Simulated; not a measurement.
# In7Cu10: a trial structure relaxed, part 3 of 3

Aim: relax In7Cu10 from this start, structure listed in a database for this formula (C2/m, No. 12), and see where it ends.

DFT PBE, scalar-relativistic, plane waves, PAW. Earlier steps stand in the parts before.

**4. The relaxation**

input.yaml reads:

```yaml
crystal:
  lattice:
    - [7.0317460606, -6.0371195727, 0.0]
    - [7.0317460606, 6.0371195727, 0.0]
    - [-0.1401273081, 0.0, 6.7391215716]
  atoms:
    - { symbol: In, position: [0.1200662834, 0.5685508534, 0.3847815292] }
    - { symbol: In, position: [0.5343277142, 0.5343277142, 0.2833222072] }
    - { symbol: In, position: [0.845193623, 0.2954190114, 0.1975033183] }
    - { symbol: In, position: [0.8799337166, 0.4314491466, 0.6152184708] }
    - { symbol: In, position: [0.2360959076, 0.2360959076, 0.0674392514] }
    - { symbol: In, position: [0.7045809886, 0.154806377, 0.8024966817] }
    - { symbol: In, position: [0.1665270758, 0.1665270758, 0.4971268536] }
    - { symbol: In, position: [0.154806377, 0.7045809886, 0.8024966817] }
    - { symbol: In, position: [0.4314491466, 0.8799337166, 0.6152184708] }
    - { symbol: In, position: [0.8334729242, 0.8334729242, 0.5028731464] }
    - { symbol: In, position: [0.2954190114, 0.845193623, 0.1975033183] }
    - { symbol: In, position: [0.4656722858, 0.4656722858, 0.7166777928] }
    - { symbol: In, position: [0.7639040924, 0.7639040924, 0.9325607486] }
    - { symbol: In, position: [0.5685508534, 0.1200662834, 0.3847815292] }
    - { symbol: Cu, position: [0.2163495765, 0.997163583, 0.8459589393] }
    - { symbol: Cu, position: [0.7068580586, 0.4838880569, 0.9409306571] }
    - { symbol: Cu, position: [0.1097951638, 0.8902048362, 0.5] }
    - { symbol: Cu, position: [0.8173972517, 0.5923065861, 0.2741836789] }
    - { symbol: Cu, position: [0.7836504235, 0.002836417, 0.1540410607] }
    - { symbol: Cu, position: [0.4838880569, 0.7068580586, 0.9409306571] }
    - { symbol: Cu, position: [0.4076934139, 0.1826027483, 0.7258163211] }
    - { symbol: Cu, position: [0.8902048362, 0.1097951638, 0.5] }
    - { symbol: Cu, position: [0.2931419414, 0.5161119431, 0.0590693429] }
    - { symbol: Cu, position: [0.002836417, 0.7836504235, 0.1540410607] }
    - { symbol: Cu, position: [0.1826027483, 0.4076934139, 0.7258163211] }
    - { symbol: Cu, position: [0.9519273725, 0.9519273725, 0.8340019426] }
    - { symbol: Cu, position: [0.0, 0.5, 0.0] }
    - { symbol: Cu, position: [0.6491061666, 0.6491061666, 0.6069100349] }
    - { symbol: Cu, position: [0.5923065861, 0.8173972517, 0.2741836789] }
    - { symbol: Cu, position: [0.997163583, 0.2163495765, 0.8459589393] }
    - { symbol: Cu, position: [0.5161119431, 0.2931419414, 0.0590693429] }
    - { symbol: Cu, position: [0.0480726275, 0.0480726275, 0.1659980574] }
    - { symbol: Cu, position: [0.5, 0.0, 0.0] }
    - { symbol: Cu, position: [0.3508938334, 0.3508938334, 0.3930899651] }
basis:
  ecutwfc: 420
kpoints:
  mp_grid: { grid: [4, 4, 6] }
hamiltonian:
  xc: pbe
scf:
  occupations: { method: gaussian, width: 0.1 }
output:
  forces: true
  stress: true
  eigenvalues: true
relax:
  adjacent_minimum: "off"
  f_tol: 0.01
  max_steps: 80
  cell: { stress_tol: 0.05 }
```

Command:

```bash
dft run input.yaml --threads 8 --pin off --max-ram 20480MiB --backend cpu --events-out ev --progress --plain --runs-dir out
```

What it wrote:

```text
Warning: RAYON_NUM_THREADS=8 ignored (pool sized by the plan → 8); use --threads N
Engine: dft, aarch64-unknown-linux-gnu
Pseudopotentials: kind: paw
Pseudopotential: In, paw, valence charge 13, recommended cutoff 420 eV (normal), In.paw
Pseudopotential: Cu, paw, valence charge 19, recommended cutoff 420 eV (normal), Cu.paw
Functional definition: PBE
  parameter kappa = 0.804
  parameter beta = 0.06672455060314922
  exchange = pbe_x(kappa = kappa, mu = beta*pi^2/3)
  correlation = pbe_c(beta = beta)
Crystal: 34 atoms, lattice volume = 572.172 Å³
Basis set: ecut = 420 eV, 11215 PW (Γ), exchange–correlation on 128×128×96 points (8 copies of the dense FFT grid, shifted against one another)
Bands: 338, of which v1, the nominal top of the filled ones, is band 281 counted from 1 (280 counted from 0)
Symmetry: 4 space group operations
Space group: C2/m (ITA 12), of the structure as read, at distance tolerance 8.3e-5 Å
k-points: 34 of 96
Non-local potential: In, projectors of the file, l = 0: 2, l = 1: 2, l = 2: 2, l = 3: 2
Non-local potential: Cu, projectors of the file, l = 0: 3, l = 1: 2, l = 2: 3, l = 3: 1
PAW form: soft (Blöchl's): semilocal exchange-correlation on the pseudo side does not see the compensation charge
PAW one-centre angular grid: In, 590 points (default); XC on 64 Gauss nodes
PAW one-centre angular grid: Cu, 590 points (default); XC on 64 Gauss nodes
Initial density: superposition of atomic densities (neutral atoms: chi_scale 0, normalization atom), corrected by the library's trained network
Initial wavefunctions: pseudopotential atomic-orbital guess
Functional: x = pbe(κ = 0.804, μ = 0.2195149727645171), c = pbe(β = 0.06672455060314922)
SCF iter   1: F=—  HF=-210873.744037 eV  |F-HF|=—  |Δ(HF+E_count)|=         —  Δρ=1.89e-3  dr2=3.94e-2  ethr=1.77e-3  ⟨swp⟩=5.0  Hψ=39689  notcnv=0  defer=799
preconditioner: auto → Kerker (q_TF=auto, 2.720 Å⁻¹)  [metal: Δε(μ)=0.022 eV  Ē_g=11.979 eV  σ=0.100 eV  W_gap=0.12  n_scr=174 (ndim 8)  ℏωp=31.1 eV  f_vac=0.007  D(μ)=7.20/eV (n_scr^D=34)]
SCF iter   2: F=—  HF=-210873.743040 eV  |F-HF|=—  |Δ(HF+E_count)|=   9.97e-4  Δρ=9.85e-4  dr2=1.70e-2  ethr=7.02e-6  ⟨swp⟩=2.0  Hψ=14566  notcnv=0  defer=905
SCF iter   3: F=—  HF=-210873.742032 eV  |F-HF|=—  |Δ(HF+E_count)|=   1.01e-3  Δρ=8.46e-4  dr2=6.68e-3  ethr=3.02e-6  ⟨swp⟩=2.0  Hψ=14095  notcnv=0  defer=905
SCF iter   4: F=—  HF=-210873.741127 eV  |F-HF|=—  |Δ(HF+E_count)|=   9.05e-4  Δρ=1.80e-4  dr2=5.66e-4  ethr=1.19e-6  ⟨swp⟩=2.0  Hψ=13634  notcnv=0  defer=905
SCF iter   5: F=—  HF=-210873.741086 eV  |F-HF|=—  |Δ(HF+E_count)|=   4.12e-5  Δρ=6.43e-5  dr2=7.92e-5  ethr=1.01e-7  ⟨swp⟩=2.0  Hψ=14029  notcnv=0  defer=905
SCF iter   6: F=—  HF=-210873.741461 eV  |F-HF|=—  |Δ(HF+E_count)|=   3.74e-4  Δρ=5.66e-5  dr2=1.62e-5  ethr=1.41e-8  ⟨swp⟩=2.0  Hψ=14093  notcnv=0  defer=905
SCF iter   7: F=—  HF=-210873.741461 eV  |F-HF|=—  |Δ(HF+E_count)|=   1.83e-8  Δρ=2.88e-5  dr2=6.23e-6  ethr=2.88e-9  ⟨swp⟩=2.0  Hψ=19197  notcnv=0  defer=905
SCF iter   8: F=—  HF=-210873.741459 eV  |F-HF|=—  |Δ(HF+E_count)|=   1.17e-6  Δρ=9.13e-6  dr2=1.41e-6  ethr=1.11e-9  ⟨swp⟩=2.0  Hψ=19198  notcnv=0  defer=905
SCF iter   9: F=—  HF=-210873.741459 eV  |F-HF|=—  |Δ(HF+E_count)|=   1.86e-7  Δρ=4.21e-6  dr2=3.39e-7  ethr=2.51e-10  ⟨swp⟩=2.4  Hψ=15427  notcnv=0  defer=905
SCF iter  10: F=-210873.741459 eV  HF=-210873.741459 eV  |F-HF|=5.42e-8  |Δ(HF+E_count)|=   3.88e-8  Δρ=2.76e-6  dr2=4.86e-8  ethr=1.78e-11  ⟨swp⟩=9.0  Hψ=51094  notcnv=0
SCF 1 converged in 10 iterations: F = -210873.741459 eV  dr2 = 4.86e-8
relax step   1: F+E_penalty+E_count = -210873.74145915 eV  Δ(F+E_penalty+E_count) = +0.000e0 eV  max|allowed force component| = 6.156e-2 eV/Å  Δτ_max = 0.0000 Å  P = -0.221 GPa  Ω = 572.172 Å³  (10 SCF iters, dr2 threshold 1.00e-7 eV, accepted)
[... 15 lines left out ...]
relax step   2: F+E_penalty+E_count = -210873.75734437 eV  Δ(F+E_penalty+E_count) = -1.589e-2 eV  max|allowed force component| = 7.561e-2 eV/Å  Δτ_max = 0.0309 Å  P = +0.061 GPa  Ω = 570.383 Å³  energy of the carried Pulay correction = +8.933e-4 eV  (8 SCF iters, dr2 threshold 1.09e-6 eV, accepted)
[... 12 lines left out ...]
relax step   3: F+E_penalty+E_count = -210873.76078767 eV  Δ(F+E_penalty+E_count) = -3.443e-3 eV  max|allowed force component| = 1.615e-2 eV/Å  Δτ_max = 0.0125 Å  P = +0.024 GPa  Ω = 570.451 Å³  energy of the carried Pulay correction = +8.591e-4 eV  (7 SCF iters, dr2 threshold 3.57e-7 eV, accepted)
[... 13 lines left out ...]
relax step   4: F+E_penalty+E_count = -210873.76099561 eV  Δ(F+E_penalty+E_count) = -2.079e-4 eV  max|allowed force component| = 2.005e-3 eV/Å  Δτ_max = 0.0040 Å  P = -0.017 GPa  Ω = 570.659 Å³  energy of the carried Pulay correction = +7.553e-4 eV  (8 SCF iters, dr2 threshold 1.63e-8 eV, accepted)
[... 10 lines left out ...]
relax step   5: F+E_penalty+E_count = -210873.76021194 eV  Δ(F+E_penalty+E_count) = +7.837e-4 eV  max|allowed force component| = 2.004e-3 eV/Å  Δτ_max = 0.0000 Å  P = -0.015 GPa  Ω = 570.659 Å³  stress off target by 2.13e-2 GPa  SCF on the basis re-selected at this cell (its energy is not comparable with the rows above)  (6 SCF iters)
basis re-selected at this cell: Δ(F+E_penalty+E_count) = +7.837e-4 eV, ΔP = +0.001 GPa vs the last step (what re-selecting the basis moved, of the pressure what is left beyond the Pulay correction that the steps carried, after the strain that the cell walked since its last selection, with what the two solves' SCF thresholds leave and, on support functions, any second-order correction that the steps lacked; it is no measure of the basis error at this ecutwfc). This SCF's stress stands 2.13e-2 GPa from its target on what of the cell is left free (relax.cell.stress_tol is 5.00e-2 GPa) and its largest allowed force component is 2.00e-3 eV/Å (relax.f_tol is 1.00e-2 eV/Å): within both
SCF converged after 6 iterations
Free energy (F): -210873.760212 eV
Harris-Foulkes:  -210873.760212 eV  (|F-HF|=1.75e-10)
Internal energy: -210873.724177 eV  (E = F + TS)
E sigma→0 (E₀):  -210873.742195 eV
Entropy (-TS):   -0.036035 eV (-1.060 meV/atom)
Fermi energy:    13.774626 eV
--- Per-component energies (eV) ---
  E_band       = -8167.031936
  E_kinetic    = 9400.298923
  E_local      = -114596.566360  (includes V_loc(G=0)·N_el)
  E_nonlocal   = 12972.737607
  E_hartree    = 50557.512859
  E_xc         = -4803.011626
  E_vxc        = -3699.158976  (∫ρ·V_xc dr)
  E_paw        = -91465.449799  (= ΣΔE_a)
  E_vpaw       = -13359.373597  (= ΣTr[D̂ρ^β])
  E_aug_tail   = 0.006071  (compensation charges beyond the density's cutoff)
  E_ewald      = -72939.251852
  E_smearing   = -0.036035  (= −TS)
  E_closure    = 0.000000  (closes the sum)
  Σ components = -210873.760212   (vs F -210873.760212, Δ=0.00e0)
--- Forces (eV/Å), atoms counted from 1 ---
  atom   1  In    -0.00056876     0.00020683    -0.00065030
  atom   2  In    -0.00200365     0.00000000    -0.00057471
  atom   3  In     0.00089184    -0.00090000    -0.00011723
  atom   4  In     0.00056876    -0.00020683     0.00065030
  atom   5  In    -0.00153990     0.00000000     0.00032019
  atom   6  In    -0.00089184    -0.00090000     0.00011723
  atom   7  In     0.00145764     0.00000000     0.00047714
  atom   8  In    -0.00089184     0.00090000     0.00011723
  atom   9  In     0.00056876     0.00020683     0.00065030
  atom  10  In    -0.00145764     0.00000000    -0.00047714
  atom  11  In     0.00089184     0.00090000    -0.00011723
  atom  12  In     0.00200365     0.00000000     0.00057471
  atom  13  In     0.00153990     0.00000000    -0.00032019
  atom  14  In    -0.00056876    -0.00020683    -0.00065030
  atom  15  Cu    -0.00066988     0.00140253    -0.00013153
  atom  16  Cu     0.00022373    -0.00096182    -0.00021918
  atom  17  Cu    -0.00000000     0.00045510     0.00000000
  atom  18  Cu    -0.00003014    -0.00088520    -0.00000140
  atom  19  Cu     0.00066988    -0.00140253     0.00013153
  atom  20  Cu     0.00022373     0.00096182    -0.00021918
  atom  21  Cu     0.00003014    -0.00088520     0.00000140
  atom  22  Cu     0.00000000    -0.00045510    -0.00000000
  atom  23  Cu    -0.00022373     0.00096182     0.00021918
  atom  24  Cu     0.00066988     0.00140253     0.00013153
  atom  25  Cu     0.00003014     0.00088520     0.00000140
  atom  26  Cu    -0.00042526     0.00000000    -0.00036596
  atom  27  Cu    -0.00000000    -0.00000000     0.00000000
  atom  28  Cu    -0.00063919     0.00000000    -0.00039540
  atom  29  Cu    -0.00003014     0.00088520    -0.00000140
  atom  30  Cu    -0.00066988    -0.00140253    -0.00013153
  atom  31  Cu    -0.00022373    -0.00096182     0.00021918
  atom  32  Cu     0.00042526     0.00000000     0.00036596
  atom  33  Cu     0.00000000     0.00000000     0.00000000
  atom  34  Cu     0.00063919     0.00000000     0.00039540
  max |Σ_I F_I| component: 3.25e-19 eV/Å
--- Stress (GPa, compression-positive) ---
       -0.010281       0.000000      -0.001314
        0.000000      -0.014671      -0.000000
       -0.001314      -0.000000      -0.021193
  P = ⅓ Tr σ = -0.0154 GPa (-0.154 kbar)
--- Band table (eV; the first three rows and the last of 34) ---
  k-point 0: bands = ["-99.3814", "-99.3814", "-99.2278", "-99.2277", "-99.2269", "-99.2269", "-99.2008", "-99.2000", "-99.1995", "-99.1993", "-99.1989", "-99.1983", "-99.0987", "-99.0985", "-99.0970", "-99.0970", "-99.0756", "-99.0743", "-98.8366", "-98.8366", "-56.7840", "-56.7840", "-56.7561", "-56.7561", "-56.7210", "-56.7210", "-56.6233", "-56.6221", "-56.6220", "-56.6217", "-56.6186", "-56.6185", "-56.6139", "-56.6139", "-56.6067", "-56.6059", "-56.6058", "-56.6049", "-56.6019", "-56.5999", "-56.5781", "-56.5774", "-56.5751", "-56.5739", "-56.5695", "-56.5674", "-56.5660", "-56.5641", "-56.5620", "-56.5581", "-56.5571", "-56.5549", "-56.5546", "-56.5497", "-56.5438", "-56.5425", "-56.5182", "-56.5178", "-56.5084", "-56.5069", "-56.4872", "-56.4812", "-56.4786", "-56.4778", "-56.4710", "-56.4693", "-56.4676", "-56.4623", "-56.4328", "-56.4323", "-56.4320", "-56.4302", "-56.4105", "-56.4004", "-56.2310", "-56.2310", "-56.2185", "-56.2185", "-56.1982", "-56.1982", "-1.0354", "-1.0210", "-0.9914", "-0.9825", "-0.9775", "-0.9688", "-0.9645", "-0.9491", "-0.9447", "-0.9424", "-0.9386", "-0.9340", "-0.9267", "-0.9186", "-0.9169", "-0.9123", "-0.8998", "-0.8989", "-0.8953", "-0.8867", "-0.8859", "-0.8786", "-0.8783", "-0.8751", "-0.8690", "-0.8681", "-0.8674", "-0.8538", "-0.8529", "-0.8494", "-0.8454", "-0.8452", "-0.8404", "-0.8144", "-0.8141", "-0.8097", "-0.8075", "-0.8061", "-0.8036", "-0.7973", "-0.7933", "-0.7854", "-0.7819", "-0.7694", "-0.7651", "-0.7638", "-0.7578", "-0.7574", "-0.7556", "-0.7512", "-0.7497", "-0.7473", "-0.7471", "-0.7438", "-0.7392", "-0.7231", "-0.7182", "-0.7180", "-0.7140", "-0.7080", "-0.7031", "-0.7011", "-0.6987", "-0.6955", "-0.6868", "-0.6559", "-0.6534", "-0.6417", "-0.6235", "-0.6178", "3.7444", "5.4699", "5.6351", "5.6448", "5.7961", "6.7246", "6.8907", "7.1111", "7.1113", "7.6739", "8.0254", "8.2290", "8.2564", "8.3067", "8.5130", "8.6663", "8.8950", "8.9516", "9.0147", "9.1725", "9.2119", "9.2203", "9.2837", "9.4967", "9.5287", "9.6432", "9.6627", "9.7001", "9.7385", "9.7476", "9.8040", "9.8401", "9.8886", "9.9022", "9.9464", "9.9480", "9.9885", "10.0146", "10.0383", "10.0860", "10.0897", "10.1150", "10.1192", "10.1288", "10.1440", "10.1727", "10.1953", "10.1988", "10.2222", "10.2449", "10.2593", "10.2619", "10.2740", "10.2915", "10.3188", "10.3475", "10.3548", "10.3761", "10.3986", "10.4037", "10.4283", "10.4590", "10.4825", "10.5190", "10.5283", "10.5301", "10.5390", "10.5771", "10.6020", "10.6046", "10.6300", "10.6333", "10.6784", "10.7150", "10.7174", "10.7204", "10.7244", "10.7291", "10.7480", "10.7513", "10.7627", "10.7769", "10.8128", "10.8209", "10.8438", "10.8455", "10.8495", "10.9366", "10.9526", "10.9795", "11.0004", "11.0138", "11.0325", "11.0403", "11.0440", "11.0714", "11.1116", "11.1169", "11.1295", "11.1507", "11.1628", "11.1831", "11.2280", "11.2392", "11.2632", "11.2811", "11.2958", "11.2972", "11.3078", "11.3196", "11.3792", "11.4795", "11.4903", "11.4959", "11.5089", "11.6779", "11.7607", "11.7992", "11.9255", "11.9593", "11.9747", "12.2698", "12.3976", "12.5309", "12.7532", "12.8108", "12.8557", "12.9162", "12.9694", "13.0627", "13.0983", "13.4323", "13.6194", "13.7549", "13.8149", "15.3582", "15.4691", "15.5349", "15.6193", "15.6460", "15.7742", "15.8628", "16.1460", "16.4402", "16.5320", "16.6420", "16.7768", "16.8369", "16.8998", "17.1111", "17.1533", "17.2022", "17.2648", "17.3438", "17.3731", "18.0525", "18.0545", "18.4506", "18.7643", "18.7825", "18.9556", "19.0301", "19.0666", "19.1917", "19.2879", "19.4051", "19.9162", "19.9969", "20.2349", "20.2807", "20.3874", "20.5134", "20.6341", "20.7024", "20.8718", "20.9535", "20.9660", "20.9694", "21.0343", "21.1160", "21.4186", "21.4965", "21.6995", "21.7268", "21.7972", "21.8955", "22.3491", "22.6787"]
[... 3 lines left out ...]
--- Relaxed structure (4 steps of the walk, 4 accepted, 1 SCFs on fresh bases) ---
  F+E_penalty+E_count = -210873.76021194 eV   max|allowed force component| = 2.004e-3 eV/Å   (the final SCF, on the basis selected at the relaxed cell)
  cell:  # Å, volume = 570.6589 Å³
    - [7.003740143614333, -6.019996192547208, 0.02576957571452054]
    - [7.003740143614333, 6.019996192547208, 0.025769575714520553]
    - [-0.11487203070284875, 6.179976491012615e-18, 6.766953711422083]
  atoms:
    - { symbol: In, position: [0.11988462034453505, 0.5678723749435562, 0.3843536955509145] }
    - { symbol: In, position: [0.5348281476007921, 0.5348281476007921, 0.2826489594626252] }
    - { symbol: In, position: [0.8432826588753456, 0.29434607487884595, 0.1970831459638801] }
    - { symbol: In, position: [0.8801153796554647, 0.4321276250564435, 0.6156463044490854] }
    - { symbol: In, position: [0.23674488495484552, 0.23674488495484552, 0.06693675910853139] }
    - { symbol: In, position: [0.7056539251211538, 0.15671734112465405, 0.8029168540361198] }
    - { symbol: In, position: [0.16650512542768317, 0.16650512542768317, 0.4980237154508286] }
    - { symbol: In, position: [0.15671734112465405, 0.7056539251211538, 0.8029168540361198] }
    - { symbol: In, position: [0.4321276250564435, 0.8801153796554647, 0.6156463044490854] }
    - { symbol: In, position: [0.8334948745723166, 0.8334948745723166, 0.5019762845491713] }
    - { symbol: In, position: [0.29434607487884595, 0.8432826588753456, 0.1970831459638801] }
    - { symbol: In, position: [0.4651718523992078, 0.4651718523992078, 0.7173510405373748] }
    - { symbol: In, position: [0.7632551150451543, 0.7632551150451543, 0.9330632408914686] }
    - { symbol: In, position: [0.5678723749435562, 0.11988462034453505, 0.3843536955509145] }
    - { symbol: Cu, position: [0.21649195899905413, 0.9975054998662536, 0.8456850735623113] }
    - { symbol: Cu, position: [0.7068520712685328, 0.4831858842609188, 0.9408129195666136] }
    - { symbol: Cu, position: [0.11036183074176786, 0.8896381692582319, 0.49999999999999994] }
    - { symbol: Cu, position: [0.8176751884855212, 0.5914214239411809, 0.2744352294524329] }
    - { symbol: Cu, position: [0.783508041000946, 0.0024945001337462734, 0.15431492643768865] }
    - { symbol: Cu, position: [0.4831858842609188, 0.7068520712685328, 0.9408129195666136] }
    - { symbol: Cu, position: [0.4085785760588188, 0.1823248115144786, 0.725564770547567] }
    - { symbol: Cu, position: [0.8896381692582319, 0.11036183074176786, 0.49999999999999994] }
    - { symbol: Cu, position: [0.2931479287314673, 0.5168141157390811, 0.05918708043338618] }
    - { symbol: Cu, position: [0.0024945001337462734, 0.783508041000946, 0.15431492643768865] }
    - { symbol: Cu, position: [0.1823248115144786, 0.4085785760588188, 0.725564770547567] }
    - { symbol: Cu, position: [0.9514204500485687, 0.9514204500485687, 0.8338197114721917] }
    - { symbol: Cu, position: [-2.85009646092127e-17, 0.49999999999999994, 0.0] }
    - { symbol: Cu, position: [0.6485675869563827, 0.6485675869563827, 0.6064956337113588] }
    - { symbol: Cu, position: [0.5914214239411809, 0.8176751884855212, 0.2744352294524329] }
    - { symbol: Cu, position: [0.9975054998662536, 0.21649195899905413, 0.8456850735623113] }
    - { symbol: Cu, position: [0.5168141157390811, 0.2931479287314673, 0.05918708043338618] }
    - { symbol: Cu, position: [0.0485795499514313, 0.0485795499514313, 0.16618028852780808] }
    - { symbol: Cu, position: [0.49999999999999994, -2.851112900457975e-17, 0.0] }
    - { symbol: Cu, position: [0.3514324130436167, 0.3514324130436167, 0.3935043662886409] }
```

It took 9.3 min on 8 threads of Arm Neoverse V1, shared host; peak memory 9.5 GiB.

Step by step:

| step | E - E(step 1) (eV/cell) | largest force component (eV/Å) | pressure (GPa) | volume (Å³) |
| --- | --- | --- | --- | --- |
| 1 | 0.0000 | 0.0616 | -0.22 | 572.17 |
| 2 | -0.0159 | 0.0756 | 0.06 | 570.38 |
| 3 | -0.0193 | 0.0162 | 0.02 | 570.45 |
| 4 | -0.0195 | 0.0020 | -0.02 | 570.66 |
| 5 | -0.0188 | 0.0020 | -0.02 | 570.66 |

Step 1 is the start. Step 5 repeats the geometry before it on a plane-wave basis chosen anew for that cell, so its energy need not be comparable with the rows above.

|  | before | after | change |
| --- | --- | --- | --- |
| a (Å) | 9.268 | 9.235 | -0.3 % |
| b (Å) | 9.268 | 9.235 | -0.3 % |
| c (Å) | 6.741 | 6.768 | +0.4 % |
| α (°) | 90.90 | 90.58 | -0.4 % |
| β (°) | 90.90 | 90.58 | -0.4 % |
| γ (°) | 81.30 | 81.36 | +0.1 % |
| volume (Å³/atom) | 16.83 | 16.78 | -0.3 % |
| shortest distance (Å) | 2.548 | 2.547 | 0.0 % |
| space group (0.01 Å) | C2/m | C2/m | same |

Forces and stress were held to the start's 4 operations: a distortion of lower symmetry was not tested.

**5. Results**

This closing draws on all 3 parts. Changes of volume or cell count from the first structure of part 1.

Formation energies count from the elements, computed with the same settings in runs not shown here.

| quantity | value |
| --- | --- |
| cell (conventional) | a = 14.008 Å, b = 12.040 Å, c = 6.768 Å, α = 90.00°, β = 90.76°, γ = 90.00° |
| space group | C2/m (No. 12) |
| volume | 16.78 Å³/atom |
| gap on the mesh | none (metal) |
| formation energy from the elements | -0.012 eV/atom |

The space group stayed C2/m, and from the first guess the volume went from 16.12 to 16.78 Å³/atom. With -0.01 eV/atom it lies under the elements, which doesn't yet make it stable against other compounds of them.
